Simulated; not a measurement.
# Co: spin spirals, part 2 of 2

Is the ferromagnetic state of Co stable against spirals with wavevectors from Γ to A? Methods of the runs shown: PAW.

DFT LDA; a Materials Project cell. The steps go on from the part before.

### 10 Exchange couplings and spin waves by the force theorem, PAW

input.yaml

```yaml
crystal:
  lattice:
    - [2.4873648738, 0.0, 0.0]
    - [-1.2436824369, 2.1541211692, 0.0]
    - [0.0, 0.0, 4.0632895034]
  atoms:
    - { symbol: Co, position: [0.6666666667, 0.3333333333, 0.259861], spin: 1.6 }
    - { symbol: Co, position: [0.3333333333, 0.6666666667, 0.740139], spin: 1.6 }
magnetization:
  spin_polarized: true
kpoints:
  mp_grid: { grid: [12, 12, 12] }
  band_path:
    path:
      - [0.0, 0.0, 0.0]
      - [0.5, 0.0, 0.0]
      - [0.3333333333, 0.3333333333, 0.0]
      - [0.0, 0.0, 0.0]
      - [0.0, 0.0, 0.5]
      - [0.5, 0.0, 0.5]
      - [0.3333333333, 0.3333333333, 0.5]
      - [0.0, 0.0, 0.5]
      - [0.5, 0.0, 0.5]
    npoints: 8
scf:
  occupations: { method: fermi_dirac, width: 0.08 }
  lower_state_search: "off"
hamiltonian:
  xc: lda
  pseudopotentials: { kind: paw }
output:
  eigenvalues: false
  eigenstates:
    nscf_kmesh: { grid: [12, 12, 12] }
    top_band: c20
    exchange_couplings: { magnetic: [{ species: Co }] }
  write_density: true
  write_potential: true
  elf: true
  volumetric_format: npy
```

Command:

```sh
dft run input.yaml --threads 2 --pin off --max-ram 5120MiB --backend cpu --events-out ev --progress --plain --runs-dir out
```

What it wrote:

```text
settings of this run that can trade accuracy for cost: output.eigenvalues: false. Do not mix this run's numbers with those of runs without the same settings; the input reference describes each key
Engine: dft
Pseudopotentials: kind: paw
Pseudopotential: Co, paw, valence charge 17, recommended cutoff 420 eV (normal)
Functional definition: SPW92
  exchange = slater_x
  correlation = pw_c
Crystal: 2 atoms, lattice volume = 21.771 Å³
Basis set: ecut = 420 eV, 391 PW (Γ)
Bands: 23, of which v1, the nominal top of the filled ones, is band 17 counted from 1 (16 counted from 0)
Symmetry: 12 space group operations
Space group: P-3m1 (ITA 164), of the structure as read, at distance tolerance 2.8e-5 Å
Magnetic group: BNS 164.85 (UNI 1315), of the structure as read, at distance tolerance 2.8e-5 Å
k-points: 193 of 1728
Non-local potential: Co, projectors of the file, l = 0: 3, l = 1: 2, l = 2: 3, l = 3: 1
PAW form: soft (Blöchl's): semilocal exchange-correlation on the pseudo side does not see the compensation charge
PAW frozen core: Co, regenerated for the run's functional, and the local potential with it (the file was generated under x = pbe(κ = 0.804, μ = 0.2195149727645171), c = pbe(β = 0.06672455060314922))
PAW one-centre angular grid: Co, 590 points (default); XC on 64 Gauss nodes
Initial density: superposition of atomic densities (chi_scale 0.1, normalization cell)
Starting moments: Σ|m| = 3.2 μB on 2 of 2 sites
Initial wavefunctions: pseudopotential atomic-orbital guess
Functional: x = slater, c = lda
iter 1 solved again at ethr=1.54e-3 eV; its pass at ethr=3.10e-3 eV (dr2=5.22e-1 eV) is discarded
SCF iter   1: F=—  HF=-10125.431683 eV  |F-HF|=—  |Δ(HF+E_count)|=         —  Δρ=6.51e-2 (↑1.42e-2 ↓6.51e-2)  dr2=5.23e-1  dr2_m=2.17e-1  M=3.013 μB ∫|m|=3.079 μB  β_m=1.00  ethr=1.54e-3  ⟨swp⟩=1.0  Hψ=44838  notcnv=0
preconditioner: auto → none  [metal: Δε(μ)=0.002 eV  Ē_g=9.344 eV  σ=0.080 eV  W_gap=0.01  n_scr=8 (ndim 8)  ℏωp=33.8 eV  f_vac=0.000  D(μ)=2.25/eV (n_scr^D=34)  sad-step TF]
SCF iter   2: F=—  HF=-10125.338797 eV  |F-HF|=—  |Δ(HF+E_count)|=   9.29e-2  Δρ=1.99e-2 (↑5.18e-3 ↓1.99e-2)  dr2=9.02e-2  dr2_m=1.63e-2  M=3.021 μB ∫|m|=3.178 μB  β_m=1.00  ethr=1.54e-3  ⟨swp⟩=2.0  Hψ=12490  notcnv=0
SCF iter   3: F=—  HF=-10125.336825 eV  |F-HF|=—  |Δ(HF+E_count)|=   1.97e-3  Δρ=6.63e-3 (↑2.49e-3 ↓6.63e-3)  dr2=6.92e-3  dr2_m=2.65e-3  M=3.044 μB ∫|m|=3.223 μB  β_m=1.00  ethr=2.65e-4  ⟨swp⟩=2.1  Hψ=13836  notcnv=0  defer=6
SCF iter   4: F=—  HF=-10125.365731 eV  |F-HF|=—  |Δ(HF+E_count)|=   2.89e-2  Δρ=2.85e-3 (↑2.58e-3 ↓2.85e-3)  dr2=8.73e-4  dr2_m=1.12e-3  M=3.067 μB ∫|m|=3.255 μB  β_m=1.00  ethr=2.03e-5  ⟨swp⟩=2.0  Hψ=15157  notcnv=0  defer=6
SCF iter   5: F=—  HF=-10125.388892 eV  |F-HF|=—  |Δ(HF+E_count)|=   2.32e-2  Δρ=2.97e-3 (↑2.97e-3 ↓6.35e-4)  dr2=7.52e-4  dr2_m=5.90e-4  M=3.085 μB ∫|m|=3.278 μB  β_m=1.00  ethr=2.57e-6  ⟨swp⟩=2.0  Hψ=16831  notcnv=0  defer=6
SCF iter   6: F=—  HF=-10125.402157 eV  |F-HF|=—  |Δ(HF+E_count)|=   1.33e-2  Δρ=2.48e-3 (↑2.48e-3 ↓8.40e-4)  dr2=3.75e-4  dr2_m=5.28e-4  M=3.101 μB ∫|m|=3.298 μB  β_m=1.00  ethr=2.21e-6  ⟨swp⟩=2.1  Hψ=10794  notcnv=0  defer=6
SCF iter   7: F=—  HF=-10125.409612 eV  |F-HF|=—  |Δ(HF+E_count)|=   7.45e-3  Δρ=1.28e-3 (↑1.27e-3 ↓1.28e-3)  dr2=9.65e-6  dr2_m=3.17e-4  M=3.114 μB ∫|m|=3.314 μB  β_m=1.00  ethr=1.10e-6  ⟨swp⟩=2.0  Hψ=14616  notcnv=0  defer=6
SCF iter   8: F=—  HF=-10125.413994 eV  |F-HF|=—  |Δ(HF+E_count)|=   4.38e-3  Δρ=1.23e-3 (↑8.90e-4 ↓1.23e-3)  dr2=1.04e-5  dr2_m=2.20e-4  M=3.125 μB ∫|m|=3.328 μB  β_m=0.30  ethr=2.84e-8  ⟨swp⟩=2.0  Hψ=15727  notcnv=0  defer=6
Mixer restart at iter 8: flushing history
spin-set hold released at iteration 8 (site moments contracting): the magnetisation degrees of freedom join the quasi-Newton model from the next iteration; the mixer history was flushed
SCF iter   9: F=—  HF=-10125.417187 eV  |F-HF|=—  |Δ(HF+E_count)|=   3.19e-3  Δρ=1.60e-3 (↑1.43e-3 ↓1.60e-3)  dr2=3.14e-6  dr2_m=4.57e-4  M=3.133 μB ∫|m|=3.338 μB  β_m=0.56  ethr=2.84e-8  ⟨swp⟩=2.0  Hψ=15542  notcnv=0  defer=6
SCF iter  10: F=—  HF=-10125.420836 eV  |F-HF|=—  |Δ(HF+E_count)|=   3.65e-3  Δρ=1.88e-3 (↑1.20e-3 ↓1.88e-3)  dr2=6.08e-5  dr2_m=4.71e-4  M=3.161 μB ∫|m|=3.373 μB  β_m=0.82  ethr=9.24e-9  ⟨swp⟩=3.0  Hψ=22050  notcnv=0  defer=6
SCF iter  11: F=—  HF=-10125.421438 eV  |F-HF|=—  |Δ(HF+E_count)|=   6.02e-4  Δρ=2.42e-3 (↑2.42e-3 ↓2.15e-3)  dr2=2.41e-3  dr2_m=4.12e-6  M=3.171 μB ∫|m|=3.386 μB  β_m=0.54  ethr=9.24e-9  ⟨swp⟩=3.1  Hψ=22914  notcnv=0  defer=6  recentre
SCF iter  12: F=—  HF=-10125.420909 eV  |F-HF|=—  |Δ(HF+E_count)|=   5.29e-4  Δρ=6.22e-5 (↑6.19e-5 ↓6.22e-5)  dr2=1.64e-7  dr2_m=7.10e-7  M=3.173 μB ∫|m|=3.388 μB  β_m=0.74  ethr=9.24e-9  ⟨swp⟩=3.0  Hψ=22941  notcnv=0  defer=6
SCF iter  13: F=—  HF=-10125.420909 eV  |F-HF|=—  |Δ(HF+E_count)|=   3.28e-7  Δρ=2.36e-5 (↑1.86e-5 ↓2.36e-5)  dr2=1.05e-7  dr2_m=5.67e-8  M=3.172 μB ∫|m|=3.388 μB  β_m=0.85  ethr=2.94e-10  ⟨swp⟩=4.7  Hψ=26939  notcnv=0
SCF iter  14: F=—  HF=-10125.420909 eV  |F-HF|=—  |Δ(HF+E_count)|=   4.59e-8  Δρ=6.57e-6 (↑6.07e-6 ↓6.57e-6)  dr2=1.06e-7  dr2_m=7.06e-10  M=3.172 μB ∫|m|=3.387 μB  β_m=0.62  ethr=2.94e-10  ⟨swp⟩=3.7  Hψ=23330  notcnv=0
SCF iter  15: F=-10125.420909 eV  HF=-10125.420909 eV  |F-HF|=2.07e-10  |Δ(HF+E_count)|=   3.25e-8  Δρ=1.17e-6 (↑1.10e-6 ↓1.17e-6)  dr2=3.95e-10  dr2_m=1.14e-10  M=3.172 μB ∫|m|=3.387 μB  ethr=2.94e-10  ⟨swp⟩=1.0  Hψ=22334  notcnv=0
SCF 1 converged in 15 iterations: F = -10125.420909 eV  dr2 = 3.95e-10
NSCF: frozen V_eff on 65 k-points
NSCF: frozen V_eff on 193 k-points
Exchange couplings: 0 of 2 parts done
Exchange couplings: 1 of 2 parts done
Exchange couplings: 0 of 14 parts done
Exchange couplings: 1 of 14 parts done
Exchange couplings: 2 of 14 parts done
Exchange couplings: 3 of 14 parts done
Exchange couplings: 4 of 14 parts done
Exchange couplings: 5 of 14 parts done
Exchange couplings: 6 of 14 parts done
Exchange couplings: 7 of 14 parts done
Exchange couplings: 8 of 14 parts done
Exchange couplings: 9 of 14 parts done
Exchange couplings: 10 of 14 parts done
Exchange couplings: 11 of 14 parts done
Exchange couplings: 12 of 14 parts done
Exchange couplings: 13 of 14 parts done
SCF converged after 15 iterations
Magnetization: 3.1723 μB (18.5861 up, 15.4139 down)
Absolute magnetization: 3.3882 μB (∫|ρ↑−ρ↓|, with the PAW one-centre terms)
Spin contamination: 0.0375 ħ² per cell (⟨S²⟩ above its minimum at these occupations)
Per-site moments (μB) at R_I (Å): [(1.6361125946499842, 0.9994691688402235), (1.6361125946499842, 0.9994691688402235)]
Free energy (F): -10125.420909 eV
Harris-Foulkes:  -10125.420909 eV  (|F-HF|=2.07e-10)
Internal energy: -10125.378768 eV  (E = F + TS)
E sigma→0 (E₀):  -10125.399838 eV
Entropy (-TS):   -0.042142 eV (-21.071 meV/atom)
Fermi energy:    18.166648 eV
--- Per-component energies (eV) ---
  E_band       = -496.602044
  E_kinetic    = 907.452101
  E_local      = -5696.750144  (includes V_loc(G=0)·N_el)
  E_nonlocal   = 918.461298
  E_hartree    = 2380.134914
  E_xc         = -314.986883
  E_vxc        = -408.913385  (∫ρ·V_xc dr)
  E_paw        = -2904.366267  (= ΣΔE_a)
  E_vpaw       = -977.123638  (= ΣTr[D̂ρ^β])
  E_aug_tail   = 0.000059  (compensation charges beyond the density's cutoff)
  E_ewald      = -5416.160346
  E_core_change = 0.836501  (= ΣΔE_core)
  E_smearing   = -0.042142  (= −TS)
  E_closure    = -0.000000  (closes the sum)
  Σ components = -10125.420909   (vs F -10125.420909, Δ=0.00e0)
--- Band table (eV; the first three rows and the last of 386) ---
  k-point 0 ↑: bands = ["-77.0100", "-76.9509", "-40.8133", "-40.5200", "-40.5200", "-40.4772", "-40.4710", "-40.4710", "9.1355", "12.9942", "15.5769", "15.6411", "15.6411", "15.9358", "15.9358", "16.3785", "16.3785", "17.4651", "17.4651", "17.8997", "24.2743", "40.0411", "42.4002"]
  k-point 1 ↑: bands = ["-77.0091", "-76.9518", "-40.8080", "-40.5192", "-40.5192", "-40.4827", "-40.4717", "-40.4717", "9.2046", "12.9773", "15.5570", "15.6231", "15.6231", "15.9200", "15.9200", "16.4181", "16.4181", "17.4613", "17.4613", "17.6191", "24.6941", "40.0162", "42.3661"]
  k-point 2 ↑: bands = ["-77.0065", "-76.9544", "-40.7925", "-40.5171", "-40.5171", "-40.4987", "-40.4738", "-40.4738", "9.4097", "12.9120", "15.4993", "15.5841", "15.5841", "15.8733", "15.8733", "16.5234", "16.5234", "16.9710", "17.4471", "17.4471", "25.7741", "39.8567", "40.9905"]
  k-point 192 ↓: bands = ["-75.0102", "-75.0102", "-38.8859", "-38.8859", "-38.8306", "-38.7961", "-38.6628", "-38.6628", "15.4046", "15.6052", "15.6052", "15.7833", "16.4503", "16.4503", "17.7508", "18.1164", "19.2209", "19.2209", "24.5824", "24.5824", "26.1610", "26.3941", "28.3016"]
settings of this run that can trade accuracy for cost: output.eigenvalues: false. Do not mix this run's numbers with those of runs without the same settings; the input reference describes each key
```

It took 12 min on 2 threads of Arm Neoverse V1, shared host; peak memory 0.87 GiB.

exchange_couplings.tsv, first 14 rows:

```tsv
# site	partner	cell_1	cell_2	cell_3	displacement_x_ang	displacement_y_ang	displacement_z_ang	distance_ang	coupling_mev
# nscf_kmesh_grid = 12 12 12
# n_bands = 37
# mesh_fermi_ev = 1.8166647800179263e1
# occupation_method = fermi_dirac
# smearing_width_ev = 8e-2
# xc_rung = lda
# moments = constrained
# kernel_scale = 1.0009964265162774e0
# constrained_moments_mub = 1.6341137360166664e0 1.6341137360166669e0
# turning_moments_mub = 1.5875179845756038e0 1.587517984575605e0
# field_residual = 9.829794846725692e-4
# moved_by_upper_bands = 4.415063854582924e-3
# mean_field_moved_by_upper_bands = 4.063741446821519e-3
# mean_field_temperature_k = 1.7300384210924542e3
# mean_field_q_frac = 0e0 0e0 0e0
0	1	0	-1	0	0e0	-1.4360807794639605e0	1.9515085561139454e0	2.4229555608247857e0	2.464439903221127e1
0	1	0	0	0	-1.2436824369023456e0	7.18040389731979e-1	1.9515085561139454e0	2.4229555608247844e0	2.4644399032208845e1
0	1	1	0	0	1.243682436902346e0	7.18040389731979e-1	1.9515085561139454e0	2.4229555608247844e0	2.4644399032213315e1
1	0	-1	0	0	-1.2436824369023434e0	-7.18040389731979e-1	-1.9515085561139454e0	2.422955560824783e0	2.4644399032213315e1
1	0	0	0	0	1.2436824369023456e0	-7.18040389731979e-1	-1.9515085561139454e0	2.4229555608247844e0	2.464439903220885e1
1	0	0	1	0	-2.220446049250313e-16	1.4360807794639583e0	-1.9515085561139454e0	2.4229555608247844e0	2.4644399032211258e1
0	0	-1	-1	0	-1.2436824369023451e0	-2.154121169195939e0	0e0	2.487364873804693e0	1.730108110041848e1
0	0	-1	0	0	-2.4873648738046903e0	0e0	0e0	2.4873648738046903e0	1.7301081100418607e1
0	0	0	-1	0	1.2436824369023451e0	-2.154121169195939e0	0e0	2.487364873804693e0	1.730108110041851e1
0	0	0	1	0	-1.2436824369023458e0	2.154121169195937e0	0e0	2.4873648738046916e0	1.7301081100418525e1
0	0	1	0	0	2.4873648738046916e0	0e0	0e0	2.4873648738046916e0	1.7301081100418614e1
0	0	1	1	0	1.2436824369023458e0	2.154121169195937e0	0e0	2.4873648738046916e0	1.730108110041847e1
1	1	-1	-1	0	-1.2436824369023451e0	-2.154121169195939e0	0e0	2.487364873804693e0	1.7301081100418575e1
1	1	-1	0	0	-2.4873648738046903e0	0e0	0e0	2.4873648738046903e0	1.7301081100418468e1
```

magnons.tsv, first 8 rows:

```tsv
# q_1	q_2	q_3	n_points	least_cost_mev	mode	energy_mev	sense
# nscf_kmesh_grid = 12 12 12
# whole_turn_by_bands_mev = 1.4123989749442693e1
# magnetic_atoms = 0 1
# least_rotation_mev = 6.718115356566912e0
# least_rotation_q_frac = 0e0 0e0 8.333333333333333e-2
# least_rotation_pattern = 1.0000000000000029e0 0e0 9.821505631015428e-1 1.88096441750815e-1
# least_rotation_in_cell_mev = 5.35868514570879e2
# least_rotation_in_cell_q_frac = 0e0 0e0 0e0
# least_rotation_in_cell_pattern = 1.0000000000000002e0 0e0 -1.0000000000000002e0 -6.463292675521301e-14
0e0	0e0	0e0	1	0e0	1	0e0	1
0e0	0e0	0e0	1	0e0	2	6.751022914731067e2	1
0e0	0e0	8.333333333333333e-2	2	6.718115356566912e0	1	8.463671494547409e0	1
0e0	0e0	8.333333333333333e-2	2	6.718115356566912e0	2	6.642962481250947e2	1
0e0	0e0	1.6666666666666666e-1	2	2.602676231420023e1	1	3.278925034812524e1	1
0e0	0e0	1.6666666666666666e-1	2	2.602676231420023e1	2	6.340101601944282e2	1
0e0	0e0	2.5e-1	2	5.8534800467556266e1	1	7.374379507669565e1	1
0e0	0e0	2.5e-1	2	5.8534800467556266e1	2	5.846862189209384e2	1
```

Read from it: total moment 3.17 μB; site moments Co1 1.64, Co2 1.64 μB; no gap.

Density in a lattice plane of the grid's cell (edges 2.49 and 4.06 Å, at 0.333 of the third edge), which holds Co.

Ten even steps from ' ' (0.24 e/Å³) to '@' (43.47 e/Å³):
```
                            
                            
                            
                            
                            
                            
                            
                            
                            
                            
                            
                  ..        
              ..::----::    
              ::++%%##==..  
              ::**@@@@++..  
              ..==**++--..  
                ..::::..    
                            
                            
                            
```
Columns run along the first of these edges and rows up along the second, over one cell in 14 and 20 even steps from the bottom left corner. Atoms in the plane (fractional): Co at (0.67, 0.26).

ELF in the same plane.

Values, 12 rows by 8 columns:
```
0.19 0.16 0.17 0.22 0.30 0.34 0.33 0.27
0.17 0.19 0.19 0.18 0.25 0.33 0.32 0.21
0.19 0.25 0.25 0.19 0.22 0.31 0.29 0.19
0.17 0.21 0.20 0.18 0.24 0.33 0.31 0.21
0.19 0.16 0.17 0.22 0.30 0.33 0.33 0.28
0.26 0.25 0.25 0.25 0.22 0.19 0.20 0.23
0.19 0.29 0.26 0.18 0.24 0.34 0.31 0.20
0.17 0.24 0.21 0.21 0.57 0.89 0.83 0.42
0.19 0.23 0.20 0.26 0.72 0.97 0.94 0.55
0.17 0.25 0.21 0.20 0.48 0.76 0.70 0.36
0.19 0.28 0.26 0.17 0.20 0.26 0.24 0.18
0.27 0.25 0.26 0.26 0.22 0.18 0.19 0.23
```
Columns run along the first of these edges and rows up along the second, over one cell in 8 and 12 even steps from the bottom left corner. Atoms in the plane (fractional): Co at (0.67, 0.26).

Both are smooth fields of the valence electrons: close to the nuclei they are not physical.

Spin density (up less down) in a lattice plane of the grid's cell (edges 2.49 and 4.06 Å, at 0.333 of the third edge), which holds Co.

Values in e/Å³, 12 rows by 8 columns:
```
 0.01  0.02  0.02  0.00 -0.01 -0.02 -0.02 -0.01
 0.05  0.10  0.10  0.04  0.00 -0.02 -0.02  0.00
 0.09  0.18  0.17  0.07  0.01 -0.01 -0.01  0.01
 0.06  0.14  0.13  0.05  0.00 -0.01 -0.01  0.00
 0.01  0.03  0.03  0.00 -0.01 -0.02 -0.02 -0.01
-0.01 -0.01 -0.01 -0.01  0.00  0.02  0.02  0.00
 0.01 -0.01 -0.01  0.03  0.16  0.32  0.27  0.11
 0.06  0.00  0.01  0.13  0.77  2.30  1.73  0.44
 0.09  0.00  0.01  0.18  1.45  5.26  3.76  0.71
 0.05  0.00  0.00  0.11  0.58  1.63  1.24  0.35
 0.01 -0.01 -0.01  0.02  0.11  0.19  0.17  0.07
-0.01 -0.01 -0.01 -0.01  0.00  0.00  0.00  0.00
```
Columns run along the first of these edges and rows up along the second, over one cell in 8 and 12 even steps from the bottom left corner. Atoms in the plane (fractional): Co at (0.67, 0.26).

### 11 The series in one table

Free energies are per magnetic atom (2 in the cell), from each method's spiral at q = 0. Moments are those in the frame that turns with the spiral.

```
                                    run  method  energy from the method's reference (meV/magnetic atom)  total moment (μB)  largest site moment (μB)  cycles     time
    0 of Γ–A, q = (0.000, 0.000, 0.000)     PAW                                                     0.0               3.17                      1.64      12     39 s
0.167 of Γ–A, q = (0.000, 0.000, 0.083)     PAW                                                     3.1               3.15                      1.63      17     48 s
0.333 of Γ–A, q = (0.000, 0.000, 0.167)     PAW                                                    12.9               3.10                      1.61      16     51 s
  0.5 of Γ–A, q = (0.000, 0.000, 0.250)     PAW                                                    28.7               2.99                      1.57      20     55 s
0.667 of Γ–A, q = (0.000, 0.000, 0.333)     PAW                                                    49.1               2.85                      1.51      22     68 s
0.833 of Γ–A, q = (0.000, 0.000, 0.417)     PAW                                                    70.4               2.59                      1.46      28  1.8 min
    1 of Γ–A, q = (0.000, 0.000, 0.500)     PAW                                                    81.4               1.98                      1.44      30  1.7 min
```

### 12 What came out

The summary covers parts 1 to 2.

| quantity | value |
| --- | --- |
| lowest of the spirals run (PAW) | 0 of Γ–A, +0.0 meV |
| energy at 1 of Γ–A (PAW) | +81.4 meV |

What this shows: By PAW the energy rises from q = 0 on, to +81.4 meV a magnetic atom at 1 of the way: along this line the ferromagnet is stable. The moment changes from 1.64 to 1.44 μB on the way, so a model of rigid moments is poor here. The magnetic state is the one reached from the start moments in this cell; it needn't be the ground state. The k mesh (12×12×12) wasn't tested for convergence.
